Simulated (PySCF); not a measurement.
# CrO3 (chromic anhydride) at PBE/def2-SVP

What is the energy change on altering one bond length of CrO3 (chromic anhydride) at PBE/def2-SVP? Input form: a Python script.

Program for the calculation: PySCF 2.14.0.

1 further run of the same task is left out (set aside as unsound or not needed).

### 1 The structure to begin with

CrO3: 4 atoms, total charge 0, spin state singlet. As SMILES, `[O]=[Cr](=[O])=[O]`. Geometry: relaxed at PBE0-D4/def2-TZVP.

Bond lengths: O1–Cr2 1.563 Å, Cr2–O3 1.563 Å, Cr2–O4 1.563 Å. Angles: O1–Cr2–O3 115.3°, O1–Cr2–O4 115.3°, O3–Cr2–O4 115.3°.

### 2 The energy at PBE/def2-SVP

The input, job.py:

```python
# chromic anhydride
from pyscf import gto, dft

mol = gto.M(
    atom=[
    ('O', (-1.163680, -0.584640, 0.796540)),
    ('Cr', (0.035750, 0.194420, 0.166920)),
    ('O', (1.408990, -0.550380, 0.205610)),
    ('O', (-0.281060, 0.940610, -1.169070)),
],
    basis='def2-svp',
    spin=0,
    max_memory=1860,
    verbose=3,
)

ks = dft.RKS(mol)
ks.xc = 'pbe'
ks.conv_tol = 1e-10
ks.grids.level = 5
ks.kernel()
if not ks.converged:
    ks = ks.newton().run(ks.mo_coeff, ks.mo_occ)

energy = ks.e_tot
print('E(%s) = %.9f' % ('PBE', energy))
```

The run is started by

```
$ OMP_NUM_THREADS=1 python job.py
```

Log:

```text
converged SCF energy = -1269.42586458061
E(PBE) = -1269.425864581
```

It took 19 s on 1 thread of Arm Neoverse V2, shared host; peak memory 0.37 GiB.

### 3 The distorted shape, same level

The input, run.py:

```python
from pyscf import gto, dft

molecule = gto.Mole()
molecule.atom = '''
O     -2.539042    -1.325650     1.683721
Cr     0.067558     0.367401     0.315433
O      2.662605    -1.040067     0.388547
O     -0.531126     1.777495    -2.209222
'''
molecule.max_memory = 1860
molecule.verbose = 4
molecule.unit = 'bohr'
molecule.basis = 'def2-svp'
molecule.build()

myscf = dft.RKS(molecule, xc='pbe')
myscf.grids.level = 5
myscf.conv_tol = 1e-10
myscf.kernel()
if not myscf.converged:
    myscf = myscf.newton().run(myscf.mo_coeff, myscf.mo_occ)

e_final = myscf.e_tot
print('Final energy', e_final)
```

The run is started by

```
$ OMP_NUM_THREADS=1 python run.py
```

Log:

```text
PySCF version 2.14.0

[INPUT] num. atoms = 4
[INPUT] num. electrons = 48
[INPUT] charge = 0
[INPUT] spin (= nelec alpha-beta = 2S) = 0
[INPUT] symmetry False subgroup None
[INPUT] Mole.unit = bohr
[INPUT] Symbol           X                Y                Z      unit          X                Y                Z       unit  Magmom
[INPUT]  1 O     -1.343603163969  -0.701503769656   0.890986782747 AA   -2.539042000000  -1.325650000000   1.683721000000 Bohr   0.0
[INPUT]  2 Cr     0.035750154015   0.194420236469   0.166919955172 AA    0.067558000000   0.367401000000   0.315433000000 Bohr   0.0
[INPUT]  3 O      1.408989887682  -0.550379754230   0.205610217771 AA    2.662605000000  -1.040067000000   0.388547000000 Bohr   0.0
[INPUT]  4 O     -0.281059775327   0.940609846524  -1.169069936263 AA   -0.531126000000   1.777495000000  -2.209222000000 Bohr   0.0

nuclear repulsion = 223.244519626573
number of shells = 29
number of NR pGTOs = 145
number of NR cGTOs = 73
basis = def2-svp
ecp = {}

******** <class 'pyscf.dft.rks.RKS'> ********
method = RKS
initial guess = minao
damping factor = 0
level_shift factor = 0
DIIS = <class 'pyscf.scf.diis.CDIIS'>
diis_start_cycle = 1
diis_space = 8
diis_damp = 0
SCF conv_tol = 1e-10
SCF conv_tol_grad = None
SCF max_cycles = 50
direct_scf = True
direct_scf_tol = 1e-13
XC library pyscf.dft.libxc version 7.0.0
    S. Lehtola, C. Steigemann, M. J.T. Oliveira, and M. A.L. Marques.,  SoftwareX 7, 1–5 (2018)
XC functionals = pbe
    J. P. Perdew, K. Burke, and M. Ernzerhof.,  Phys. Rev. Lett. 77, 3865 (1996)
    J. P. Perdew, K. Burke, and M. Ernzerhof.,  Phys. Rev. Lett. 78, 1396 (1997)
    J. P. Perdew, K. Burke, and M. Ernzerhof.,  Phys. Rev. Lett. 77, 3865 (1996)
    J. P. Perdew, K. Burke, and M. Ernzerhof.,  Phys. Rev. Lett. 78, 1396 (1997)
radial grids:
    Treutler-Ahlrichs [JCP 102, 346 (1995); DOI:10.1063/1.469408] (M4) radial grids

becke partition: Becke, JCP 88, 2547 (1988); DOI:10.1063/1.454033
pruning grids: <function nwchem_prune>
grids dens level: 5
symmetrized grids: False
atomic radii adjust function: <function treutler_atomic_radii_adjust>
small_rho_cutoff = 0
Set gradient conv threshold to 1e-05
Initial guess from minao.
tot grids = 174216
init E= -1269.39035514738
  HOMO = -0.409494221592246  LUMO = -0.329524424096437  gap/eV = 2.17609
cycle= 1 E= -1269.21674148009  delta_E= 0.174  |g|= 1.06  |ddm|= 3.16
  HOMO = -0.196109370407488  LUMO = -0.171233169062619  gap/eV = 0.67692
cycle= 2 E= -1259.01376786379  delta_E= 10.2  |g|= 6.42  |ddm|=  4.1
  HOMO = -0.201811461817371  LUMO = -0.150131100844589  gap/eV = 1.40629
cycle= 3 E= -1269.05861907642  delta_E=  -10  |g|= 1.14  |ddm|= 4.07

WARN: HOMO -0.213382876129642 == LUMO -0.212491375983644

cycle= 4 E= -1268.54817859856  delta_E= 0.51  |g|= 2.09  |ddm|= 1.95
  HOMO = -0.280554858245945  LUMO = -0.247249737603092  gap/eV = 0.90628
cycle= 5 E= -1269.28380028986  delta_E= -0.736  |g|= 0.823  |ddm|= 1.53
  HOMO = -0.236183115288656  LUMO = -0.228638651938019  gap/eV = 0.20530
cycle= 6 E= -1269.19765316523  delta_E= 0.0861  |g|= 1.05  |ddm|= 0.883
  HOMO = -0.238285198944296  LUMO = -0.233123697806899  gap/eV = 0.14045
cycle= 7 E= -1269.18269689503  delta_E= 0.015  |g|=  1.1  |ddm|= 0.0623
  HOMO = -0.245596794842293  LUMO = -0.234349475331311  gap/eV = 0.30606
cycle= 8 E= -1269.29932632182  delta_E= -0.117  |g|= 0.743  |ddm|= 0.198
  HOMO = -0.254649330086917  LUMO = -0.231299550531225  gap/eV = 0.63538
cycle= 9 E= -1269.38731565806  delta_E= -0.088  |g|= 0.244  |ddm|= 0.325
  HOMO = -0.264413896639824  LUMO = -0.229935566652879  gap/eV = 0.93820
cycle= 10 E= -1269.39106522323  delta_E= -0.00375  |g|= 0.182  |ddm|= 0.253
  HOMO = -0.257954540209762  LUMO = -0.228617749534161  gap/eV = 0.79829
cycle= 11 E= -1269.39810739524  delta_E= -0.00704  |g|= 0.0112  |ddm|= 0.118
  HOMO = -0.257804788104179  LUMO = -0.228547243149844  gap/eV = 0.79614
cycle= 12 E= -1269.39812849576  delta_E= -2.11e-05  |g|= 0.00251  |ddm|= 0.00795
  HOMO = -0.257914972193467  LUMO = -0.228698072066202  gap/eV = 0.79503
cycle= 13 E= -1269.39812871308  delta_E= -2.17e-07  |g|= 0.00195  |ddm|= 0.00193
  HOMO = -0.257893633042297  LUMO = -0.228654223297903  gap/eV = 0.79564
cycle= 14 E= -1269.39812952149  delta_E= -8.08e-07  |g|= 0.000375  |ddm|= 0.00114
  HOMO = -0.257904911519939  LUMO = -0.228654466593672  gap/eV = 0.79595
cycle= 15 E= -1269.39812954928  delta_E= -2.78e-08  |g|= 5.53e-05  |ddm|= 0.000203
  HOMO = -0.257905685917243  LUMO = -0.228653023347584  gap/eV = 0.79601
cycle= 16 E= -1269.39812954983  delta_E= -5.49e-10  |g|= 1.77e-05  |ddm|= 4.52e-05
  HOMO = -0.257905567658205  LUMO = -0.228653348671232  gap/eV = 0.79599
cycle= 17 E= -1269.3981295499  delta_E= -7.64e-11  |g|= 1.53e-06  |ddm|= 1.1e-05
  HOMO = -0.257905445213698  LUMO = -0.228653059639835  gap/eV = 0.79600
Extra cycle  E= -1269.39812954986  delta_E= 4.8e-11  |g|= 1.45e-05  |ddm|= 7.01e-06
converged SCF energy = -1269.39812954986
Final energy -1269.398129549856
```

Wall time 23 s (1 thread of Arm Neoverse V2, shared host); peak memory 0.37 GiB.

### 4 What came out

At PBE/def2-SVP:

| quantity | value |
| --- | --- |
| first shape: total energy | -1269.42586 Eh |
| first shape: dipole moment | 2.67 D |
| first shape: HOMO energy | -7.44 eV |
| first shape: LUMO energy | -5.92 eV |
| first shape: HOMO–LUMO gap | 1.52 eV |
| distorted shape: total energy | -1269.39813 Eh |
| distorted shape: dipole moment | 2.91 D |
| distorted shape: HOMO energy | -7.02 eV |
| distorted shape: LUMO energy | -6.22 eV |
| distorted shape: HOMO–LUMO gap | 0.80 eV |
| energy change with the O1–Cr2 bond stretched from 1.563 to 1.797 Å | 0.755 eV |

In words: With the O1–Cr2 bond stretched from 1.563 to 1.797 Å the energy rises by 0.75 eV (72.8 kJ/mol). The first shape isn't relaxed at this level, so the change isn't measured from a minimum. Mulliken charges (distorted shape) run from -0.34 on O1 to +0.96 on Cr2; they depend strongly on the basis.
